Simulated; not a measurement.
# C₄H₉Cl₂GaO: one molecule under many settings

How do the results and run time of C₄H₉Cl₂GaO respond when the settings are drawn wide?

The runs use an electronic-structure code, Gaussian basis; the settings change from run to run.

### Step 1. The relaxed structure

An earlier PBE0-D4 in a triple-zeta def2 set relaxation fixed the geometry.

SMILES `CC(C)(C)[O][Ga]([Cl])[Cl]`, 17 atoms, charge 0, spin multiplicity 1.

Atoms are counted from 1 here; the program's logs count them from 0.

Bond lengths: C1–C2 1.521 Å, C1–H9 1.093 Å, C1–H10 1.092 Å, C1–H11 1.092 Å, C2–C3 1.521 Å, C2–C4 1.520 Å, C2–O5 1.431 Å, C3–H12 1.092 Å, C3–H13 1.092 Å, C3–H14 1.093 Å, C4–H15 1.091 Å, C4–H16 1.091 Å, C4–H17 1.092 Å, O5–Ga6 1.756 Å, Ga6–Cl7 2.116 Å, Ga6–Cl8 2.128 Å. Angles: C2–C1–H9 111.0°, C2–C1–H10 110.9°, C2–C1–H11 110.1°, H9–C1–H10 107.7°, H9–C1–H11 108.8°, H10–C1–H11 108.3°, C1–C2–C3 111.0°, C1–C2–C4 110.5°, C1–C2–O5 109.8°, C3–C2–C4 110.5°, C3–C2–O5 109.8°, C4–C2–O5 105.1°, C2–C3–H12 110.1°, C2–C3–H13 110.9°, C2–C3–H14 111.0°, H12–C3–H13 108.3°, H12–C3–H14 108.8°, H13–C3–H14 107.7° and more.

Coordinates:

```xyz
17

C    -0.5152   -1.4024   -0.1144
C     0.1521   -0.1104    0.3324
C     1.4069    0.1644   -0.4827
C     0.4822   -0.1666    1.8156
O    -0.7636    0.9810    0.1963
Ga   -1.5197    1.5700   -1.2755
Cl   -2.8177    3.2274   -1.0631
Cl   -1.2424    0.7659   -3.2265
H    -0.7551   -1.3711   -1.1808
H     0.1431   -2.2580    0.0525
H    -1.4366   -1.5644    0.4494
H     1.8512    1.1152   -0.1803
H     2.1486   -0.6233   -0.3325
H     1.1785    0.2058   -1.5513
H     0.9299    0.7752    2.1380
H    -0.4261   -0.3316    2.3979
H     1.1838   -0.9770    2.0251
```

### Step 2. wPBEh/x2c-TZVPPall

The input, in.yaml:

```yaml
crystal:
  periodic: [false, false, false]
  atoms:
    - {symbol: C, position_ang: [-0.515186, -1.402427, -0.114398]}
    - {symbol: C, position_ang: [0.152136, -0.110442, 0.332397]}
    - {symbol: C, position_ang: [1.406860, 0.164405, -0.482733]}
    - {symbol: C, position_ang: [0.482182, -0.166582, 1.815569]}
    - {symbol: O, position_ang: [-0.763614, 0.981009, 0.196280]}
    - {symbol: Ga, position_ang: [-1.519701, 1.570030, -1.275462]}
    - {symbol: Cl, position_ang: [-2.817719, 3.227378, -1.063149]}
    - {symbol: Cl, position_ang: [-1.242447, 0.765894, -3.226483]}
    - {symbol: H, position_ang: [-0.755126, -1.371141, -1.180775]}
    - {symbol: H, position_ang: [0.143147, -2.257978, 0.052472]}
    - {symbol: H, position_ang: [-1.436554, -1.564413, 0.449372]}
    - {symbol: H, position_ang: [1.851242, 1.115222, -0.180255]}
    - {symbol: H, position_ang: [2.148613, -0.623266, -0.332526]}
    - {symbol: H, position_ang: [1.178506, 0.205790, -1.551319]}
    - {symbol: H, position_ang: [0.929910, 0.775197, 2.137994]}
    - {symbol: H, position_ang: [-0.426084, -0.331642, 2.397946]}
    - {symbol: H, position_ang: [1.183835, -0.977024, 2.025070]}
basis:
  gaussian: {orbitals: x2c-TZVPPall}
hamiltonian: {xc: {name: wPBEh}}
output: {forces: true}
```

The run is started by

```
dft run in.yaml --threads 4 --pin off --events-out ev --progress --plain --max-ram 66560MiB --backend cuda --devices 0, --max-vram 37GiB
```

Output, shortened:

```text
Functional definition: wPBEh
  name "wPBEh"
  cite "Heyd, Scuseria & Ernzerhof, J. Chem. Phys. 118, 8207 (2003) doi:10.1063/1.1564060"
  cite "Krukau, Vydrov, Izmaylov & Scuseria, J. Chem. Phys. 125, 224106 (2006) doi:10.1063/1.2404663"
  cite "Heyd & Scuseria, J. Chem. Phys. 120, 7274 (2004) doi:10.1063/1.1668634"
  cite "Ernzerhof & Perdew, J. Chem. Phys. 109, 3313 (1998) doi:10.1063/1.476928"
  cite "Perdew, Burke & Ernzerhof, Phys. Rev. Lett. 77, 3865 (1996) doi:10.1103/PhysRevLett.77.3865"
  parent pbe
[...]
2415 factors; their error is unknown
142 factors; integrals over basis functions are off by at most 2.8e-7 eV
[...]
mean field -84349.58601453 eV, -3099.7901118310 hartree, gradient 3.7e-5 eV, S^2 0.000000; 0 other end points of the search recorded, 0 dependent functions left out
[...]
reference -84349.58606695 eV, -3099.7901137575 hartree; 53, 53 occupied and 360, 360 virtual orbitals, 2415 factors
Total energy: -84349.58606695 eV, -3099.7901137575 hartree
Relativity: scalar
Atom 0 at    -0.515186    -1.402427    -0.114398 Å, force    -0.016676    -0.040751    -0.002360 eV/Å
Atom 1 at     0.152136    -0.110442     0.332397 Å, force     0.046790    -0.067609    -0.047908 eV/Å
Atom 2 at     1.406860     0.164405    -0.482733 Å, force     0.040649     0.006213    -0.012787 eV/Å
Atom 3 at     0.482182    -0.166582     1.815569 Å, force    -0.007427     0.019746     0.044535 eV/Å
Atom 4 at    -0.763614     0.981009     0.196280 Å, force    -0.076619     0.093721    -0.006626 eV/Å
Atom 5 at    -1.519701     1.570030    -1.275462 Å, force    -0.019267     0.017670    -0.028350 eV/Å
Atom 6 at    -2.817719     3.227378    -1.063149 Å, force     0.058243    -0.074636    -0.006095 eV/Å
Atom 7 at    -1.242447     0.765894    -3.226483 Å, force    -0.018624     0.034902     0.051558 eV/Å
Atom 8 at    -0.755126    -1.371141    -1.180775 Å, force     0.004786    -0.000461     0.033065 eV/Å
Atom 9 at     0.143147    -2.257978     0.052472 Å, force    -0.019586     0.019902    -0.004600 eV/Å
Atom 10 at    -1.436554    -1.564413     0.449372 Å, force     0.026826    -0.000892    -0.017210 eV/Å
Atom 11 at     1.851242     1.115222    -0.180255 Å, force    -0.007832    -0.029090    -0.010720 eV/Å
Atom 12 at     2.148613    -0.623266    -0.332526 Å, force    -0.016595     0.021942    -0.004752 eV/Å
Atom 13 at     1.178506     0.205790    -1.551319 Å, force     0.007625     0.001519     0.032201 eV/Å
Atom 14 at     0.929910     0.775197     2.137994 Å, force    -0.010898    -0.030384    -0.001573 eV/Å
Atom 15 at    -0.426084    -0.331642     2.397946 Å, force     0.030312     0.003836    -0.009644 eV/Å
Atom 16 at     1.183835    -0.977024     2.025070 Å, force    -0.021707     0.024371    -0.008733 eV/Å
Dipole moment:     0.303799    -0.336986     0.155424 e Å
```

It took 13 s on 1 × H100 (card shared with other runs) with 4 threads, shared host.

Largest force 0.121 eV/Å, dipole 2.30 D.

### Step 3. PBE/def2-SVPD

Options: high accuracy, the search for lower states set to light.

in.yaml: that of step 2 with these lines changed.

```diff
@@ -21,4 +21,5 @@
 basis:
-  gaussian: {orbitals: x2c-TZVPPall}
-hamiltonian: {xc: {name: wPBEh}}
-output: {forces: true}
+  gaussian: {orbitals: def2-SVPD}
+hamiltonian: {xc: {name: PBE}}
+accuracy: high
+scf: {lower_state_search: light}
```

The run is started by

```
dft run in.yaml --threads 4 --pin off --events-out ev --progress --plain --max-ram 66560MiB --backend cpu
```

Output:

```text
Functional definition: PBE
  name "PBE"
  cite "Perdew, Burke & Ernzerhof, Phys. Rev. Lett. 77, 3865 (1996) doi:10.1103/PhysRevLett.77.3865"
  parent pbe
  parameter kappa = 0.804
  parameter beta = 0.06672455060314922
  exchange = pbe_x(kappa = kappa, mu = beta*pi^2/3)
  correlation = pbe_c(beta = beta)
5192 factors; integrals over basis functions are off by at most 4.9e-9 eV
mean field evaluation 1: about -83705.3580 eV, gradient 9.4e1 eV
mean field evaluation 2: about -83568.4557 eV, gradient 2.3e2 eV
mean field evaluation 4: about -83724.0493 eV, gradient 1.4e1 eV
mean field evaluation 8: about -83724.4969 eV, gradient 7.6e-1 eV
mean field evaluation 16: about -83724.5000 eV, gradient 2.9e-4 eV
mean field -83724.49995908 eV, -3076.8186229917 hartree, gradient 3.5e-8 eV, S^2 0.000000; 0 other end points of the search recorded, 0 dependent functions left out
reference -83724.49996484 eV, -3076.8186232037 hartree; 53, 53 occupied and 214, 214 virtual orbitals, 5192 factors
Total energy: -83724.49996484 eV, -3076.8186232037 hartree
```

Wall time 47 s (4 threads, shared host); peak memory 2.3 GiB.

### Step 4. rPW86-PBE/def2-TZVPP

This run has atoms shaken by 0.15 Å, high accuracy.

The input, in.yaml:

```yaml
crystal:
  periodic: [false, false, false]
  atoms:
    - {symbol: C, position_ang: [-0.429597, -1.253654, -0.106555]}
    - {symbol: C, position_ang: [0.161288, -0.057869, 0.512162]}
    - {symbol: C, position_ang: [1.574606, -0.048206, -0.334900]}
    - {symbol: C, position_ang: [0.300369, -0.143408, 1.743230]}
    - {symbol: O, position_ang: [-0.951053, 1.029822, 0.343783]}
    - {symbol: Ga, position_ang: [-1.883931, 1.458535, -1.141911]}
    - {symbol: Cl, position_ang: [-2.753888, 3.102592, -1.028355]}
    - {symbol: Cl, position_ang: [-1.378953, 0.753010, -3.234481]}
    - {symbol: H, position_ang: [-0.877196, -1.224432, -1.213448]}
    - {symbol: H, position_ang: [0.226155, -2.031200, 0.067906]}
    - {symbol: H, position_ang: [-1.448937, -1.447684, 0.389501]}
    - {symbol: H, position_ang: [1.777391, 1.158534, -0.340822]}
    - {symbol: H, position_ang: [2.010779, -0.514717, -0.625119]}
    - {symbol: H, position_ang: [1.123295, 0.181406, -1.401616]}
    - {symbol: H, position_ang: [1.008378, 1.037171, 2.083357]}
    - {symbol: H, position_ang: [-0.455786, -0.425386, 2.716288]}
    - {symbol: H, position_ang: [1.206887, -1.203356, 1.986833]}
basis:
  gaussian: {orbitals: def2-TZVPP}
hamiltonian: {xc: {name: rPW86-PBE}}
accuracy: high
output: {forces: true}
```

The run is started by

```
dft run in.yaml --threads 4 --pin off --events-out ev --progress --plain --max-ram 66560MiB --backend cuda --devices 0, --max-vram 37GiB
```

Output, shortened:

```text
Functional definition: rPW86-PBE
  name "rPW86-PBE"
  cite "Murray, Lee & Langreth, J. Chem. Theory Comput. 5, 2754 (2009) doi:10.1021/ct900365q"
  cite "Perdew, Burke & Ernzerhof, Phys. Rev. Lett. 77, 3865 (1996) doi:10.1103/PhysRevLett.77.3865"
  parent pbe
[...]
7236 factors; integrals over basis functions are off by at most 1.4e-7 eV
[...]
mean field -83814.65780048 eV, -3080.1318625522 hartree, gradient 4.2e-8 eV, S^2 0.000000; 0 other end points of the search recorded, 0 dependent functions left out
[...]
reference -83814.65781764 eV, -3080.1318631827 hartree; 53, 53 occupied and 360, 360 virtual orbitals, 7236 factors
Total energy: -83814.65781764 eV, -3080.1318631827 hartree
Atom 0 at    -0.429597    -1.253654    -0.106555 Å, force    -5.799917    -0.692264    -1.798372 eV/Å
Atom 1 at     0.161288    -0.057869     0.512162 Å, force    -2.075057    -0.390183   -13.906576 eV/Å
[...]
Atom 7 at    -1.378953     0.753010    -3.234481 Å, force    -0.292021     0.032286     0.849806 eV/Å
Atom 8 at    -0.877196    -1.224432    -1.213448 Å, force     1.862273     0.249834     1.787755 eV/Å
Atom 9 at     0.226155    -2.031200     0.067906 Å, force     1.079510    -2.225604    -0.078750 eV/Å
Atom 10 at    -1.448937    -1.447684     0.389501 Å, force     1.283962    -0.272942     0.041369 eV/Å
Atom 11 at     1.777391     1.158534    -0.340822 Å, force     1.173717    -2.859537     0.789348 eV/Å
Atom 12 at     2.010779    -0.514717    -0.625119 Å, force    29.595884   -31.867547   -16.396416 eV/Å
Atom 13 at     1.123295     0.181406    -1.401616 Å, force    -0.088646    -0.448716     1.083709 eV/Å
Atom 14 at     1.008378     1.037171     2.083357 Å, force    -1.887957    -3.405463    -0.283995 eV/Å
Atom 15 at    -0.455786    -0.425386     2.716288 Å, force     1.280231     1.137761    -3.288401 eV/Å
Atom 16 at     1.206887    -1.203356     1.986833 Å, force    -2.166469     3.137332    -0.547007 eV/Å
Dipole moment:    -0.037150    -0.234178     0.214154 e Å
```

It took 33 s on 1 × H100 (card shared with other runs) with 4 threads, shared host; peak host memory 1.9 GiB.

Largest force 52.090 eV/Å, dipole 1.53 D.

### Step 5. BLYP/aug-cc-pVTZ

Options: a point charge of 1.00 e beside it, D3(BJ) with three-body dispersion, the search for lower states set to off.

The input, in.yaml:

```yaml
crystal:
  periodic: [false, false, false]
  atoms:
    - {symbol: C, position_ang: [-0.515186, -1.402427, -0.114398]}
    - {symbol: C, position_ang: [0.152136, -0.110442, 0.332397]}
    - {symbol: C, position_ang: [1.406860, 0.164405, -0.482733]}
    - {symbol: C, position_ang: [0.482182, -0.166582, 1.815569]}
    - {symbol: O, position_ang: [-0.763614, 0.981009, 0.196280]}
    - {symbol: Ga, position_ang: [-1.519701, 1.570030, -1.275462]}
    - {symbol: Cl, position_ang: [-2.817719, 3.227378, -1.063149]}
    - {symbol: Cl, position_ang: [-1.242447, 0.765894, -3.226483]}
    - {symbol: H, position_ang: [-0.755126, -1.371141, -1.180775]}
    - {symbol: H, position_ang: [0.143147, -2.257978, 0.052472]}
    - {symbol: H, position_ang: [-1.436554, -1.564413, 0.449372]}
    - {symbol: H, position_ang: [1.851242, 1.115222, -0.180255]}
    - {symbol: H, position_ang: [2.148613, -0.623266, -0.332526]}
    - {symbol: H, position_ang: [1.178506, 0.205790, -1.551319]}
    - {symbol: H, position_ang: [0.929910, 0.775197, 2.137994]}
    - {symbol: H, position_ang: [-0.426084, -0.331642, 2.397946]}
    - {symbol: H, position_ang: [1.183835, -0.977024, 2.025070]}
basis:
  gaussian: {orbitals: aug-cc-pVTZ, point_charges: [{charge: 1.00, position_ang: [6.262, 0.282, -0.355]}]}
hamiltonian: {xc: {name: BLYP}, dispersion: d3bjatm}
scf: {lower_state_search: off}
```

Launched as before.

Output, shortened:

```text
Functional definition: BLYP
  name "BLYP"
  cite "Becke, Phys. Rev. A 38, 3098 (1988) doi:10.1103/PhysRevA.38.3098"
  cite "Lee, Yang & Parr, Phys. Rev. B 37, 785 (1988) doi:10.1103/PhysRevB.37.785"
[...]
2708 factors; their error is unknown
[...]
mean field -83772.50585883 eV, -3078.5828072682 hartree, gradient 5.2e-6 eV, S^2 0.000000; 0 other end points of the search recorded, 0 dependent functions left out
reference -83772.50639040 eV, -3078.5828268028 hartree; 53, 53 occupied and 543, 543 virtual orbitals, 2708 factors
Total energy: -83773.52346890 eV, -3078.6202037485 hartree
Checks for a lower state left out: stability, starts, cluster_reference, orbital_swaps, neighbouring_geometries, increment
```

Run time: 9.5 s. Hardware: 1 × H100 (card shared with other runs) with 4 threads, shared host.

### Step 6. r2SCAN50/6-31G*

Set apart from the defaults: charge +1, multiplicity 2, restricted open-shell orbitals, atoms shaken by 0.08 Å, D3(BJ) dispersion.

The input, in.yaml:

```yaml
crystal:
  periodic: [false, false, false]
  atoms:
    - {symbol: C, position_ang: [-0.575407, -1.414328, -0.300076]}
    - {symbol: C, position_ang: [0.192296, -0.081204, 0.366718]}
    - {symbol: C, position_ang: [1.363793, 0.058289, -0.325010]}
    - {symbol: C, position_ang: [0.608062, -0.242295, 1.868713]}
    - {symbol: O, position_ang: [-0.589799, 0.951974, 0.156216]}
    - {symbol: Ga, position_ang: [-1.494828, 1.492128, -1.401159]}
    - {symbol: Cl, position_ang: [-2.851340, 3.168529, -1.066127]}
    - {symbol: Cl, position_ang: [-1.323804, 0.787405, -3.244512]}
    - {symbol: H, position_ang: [-0.702351, -1.292551, -1.091732]}
    - {symbol: H, position_ang: [0.291888, -2.123580, -0.059282]}
    - {symbol: H, position_ang: [-1.453771, -1.505222, 0.488059]}
    - {symbol: H, position_ang: [1.806973, 0.988391, -0.200673]}
    - {symbol: H, position_ang: [1.979670, -0.621177, -0.433388]}
    - {symbol: H, position_ang: [1.079049, 0.212440, -1.653369]}
    - {symbol: H, position_ang: [0.889953, 0.808432, 1.956326]}
    - {symbol: H, position_ang: [-0.402755, -0.436458, 2.519263]}
    - {symbol: H, position_ang: [1.357032, -0.979472, 1.936020]}
basis:
  gaussian: {orbitals: "6-31G*"}
total_charge: 1
magnetization: {spin_polarized: false, initial_magnetization: 1}
hamiltonian: {xc: {name: r2SCAN50}, dispersion: d3bj}
output: {forces: true}
```

The run is started by

```
dft run in.yaml --threads 4 --pin off --events-out ev --progress --plain --max-ram 66560MiB --backend cpu
```

Output, shortened:

```text
Warning: the engine holds no damping parameters fitted to this dispersion correction and functional, so the run takes those fitted to r2scan50 beside the three-body term, which d3bj leaves out (hamiltonian.dispersion, under Limitations)
Functional definition: r2SCAN50
  name "r2SCAN50"
  cite "Bursch, Neugebauer, Ehlert & Grimme, J. Chem. Phys. 156, 134105 (2022) doi:10.1063/5.0086040"
  cite "Furness, Kaplan, Ning, Perdew & Sun, J. Phys. Chem. Lett. 11, 8208 (2020) doi:10.1021/acs.jpclett.0c02405"
  cite "Furness, Kaplan, Ning, Perdew & Sun, J. Phys. Chem. Lett. 11, 9248 (2020) doi:10.1021/acs.jpclett.0c03077"
  parent r2scan
[...]
1630 factors; integrals over basis functions are off by at most 9.6e-4 eV
[...]
mean field -83736.63818442 eV, -3077.2646945455 hartree, gradient 3.6e-5 eV, S^2 0.750000; 4 other end points of the search recorded, 0 dependent functions left out
[...]
Atom 6 at    -2.851340     3.168529    -1.066127 Å, force     1.195903    -1.441469     0.010591 eV/Å
Atom 7 at    -1.323804     0.787405    -3.244512 Å, force     0.419042    -1.199148    -2.010057 eV/Å
Atom 8 at    -0.702351    -1.292551    -1.091732 Å, force    -4.090913     3.491973   -22.797779 eV/Å
Atom 9 at     0.291888    -2.123580    -0.059282 Å, force    -1.824803     0.809158    -0.566849 eV/Å
Atom 10 at    -1.453771    -1.505222     0.488059 Å, force     1.814205    -0.195723    -2.500626 eV/Å
Atom 11 at     1.806973     0.988391    -0.200673 Å, force     0.958431     1.593665     0.759072 eV/Å
Atom 12 at     1.979670    -0.621177    -0.433388 Å, force     6.193442    -7.128894    -0.096863 eV/Å
Atom 13 at     1.079049     0.212440    -1.653369 Å, force     0.687726    -0.403372     3.734328 eV/Å
Atom 14 at     0.889953     0.808432     1.956326 Å, force     0.530424    -0.561946     1.167060 eV/Å
Atom 15 at    -0.402755    -0.436458     2.519263 Å, force     3.104207     0.393049    -1.423822 eV/Å
Atom 16 at     1.357032    -0.979472     1.936020 Å, force     0.795338    -0.554933     0.575474 eV/Å
Dipole moment:     0.981901    -1.280652     0.695201 e Å
```

It took 55 s on 4 threads, shared host.

Largest force 27.154 eV/Å.

### Step 7. wB97X/ANO-RCC-VTZP

Set apart from the defaults: charge -1, multiplicity 2, coordinates scaled by 1.12.

The input, in.yaml:

```yaml
crystal:
  periodic: [false, false, false]
  atoms:
    - {symbol: C, position_ang: [-0.577008, -1.570718, -0.128125]}
    - {symbol: C, position_ang: [0.170392, -0.123695, 0.372284]}
    - {symbol: C, position_ang: [1.575683, 0.184134, -0.540661]}
    - {symbol: C, position_ang: [0.540044, -0.186572, 2.033438]}
    - {symbol: O, position_ang: [-0.855247, 1.098730, 0.219833]}
    - {symbol: Ga, position_ang: [-1.702065, 1.758434, -1.428518]}
    - {symbol: Cl, position_ang: [-3.155845, 3.614663, -1.190727]}
    - {symbol: Cl, position_ang: [-1.391541, 0.857801, -3.613660]}
    - {symbol: H, position_ang: [-0.845741, -1.535678, -1.322468]}
    - {symbol: H, position_ang: [0.160325, -2.528935, 0.058769]}
    - {symbol: H, position_ang: [-1.608941, -1.752143, 0.503296]}
    - {symbol: H, position_ang: [2.073391, 1.249049, -0.201886]}
    - {symbol: H, position_ang: [2.406447, -0.698058, -0.372430]}
    - {symbol: H, position_ang: [1.319927, 0.230485, -1.737477]}
    - {symbol: H, position_ang: [1.041499, 0.868220, 2.394554]}
    - {symbol: H, position_ang: [-0.477214, -0.371439, 2.685699]}
    - {symbol: H, position_ang: [1.325895, -1.094267, 2.268078]}
basis:
  gaussian: {orbitals: ANO-RCC-VTZP}
total_charge: -1
magnetization: {spin_polarized: true, initial_magnetization: 1}
hamiltonian: {xc: {name: wB97X}}
```

The run is started by

```
dft run in.yaml --threads 4 --pin off --events-out ev --progress --plain --max-ram 66560MiB --backend cuda --devices 0, --max-vram 37GiB
```

Output, shortened:

```text
Functional definition: wB97X
  name "wB97X"
  cite "Chai & Head-Gordon, J. Chem. Phys. 128, 084106 (2008) doi:10.1063/1.2834918"
  cite "Becke, J. Chem. Phys. 107, 8554 (1997) doi:10.1063/1.475007"
[...]
  # The coefficients of nought are those of the uniform gas.
[...]
      + exact_x_lr(omega)
[...]
      + integral(e_c_pw_opposite_spin*poly(b97_u_opposite, 1, cos1, cos2, cos3, cos4))
2742 factors; their error is unknown
681 factors; integrals over basis functions are off by at most 8.8e-6 eV
[...]
mean field -84368.86395231 eV, -3100.4985629774 hartree, gradient 2.5e-5 eV, S^2 0.757379; 0 other end points of the search recorded, 0 dependent functions left out
reference -84368.86388149 eV, -3100.4985603750 hartree; 54, 53 occupied and 333, 334 virtual orbitals, 2742 factors
Total energy: -84368.86388149 eV, -3100.4985603750 hartree
Relativity: scalar
```

It took 26 s on 1 × H100 (card shared with other runs) with 4 threads, shared host.

⟨S²⟩ 0.757.

(Continued in part 2 of 2.)

Hardware for the timed runs behind this: 4 threads (processor not recorded), plus one NVIDIA H100 GPU for 4 of the runs. Some GPUs were shared, and the program was a development build.
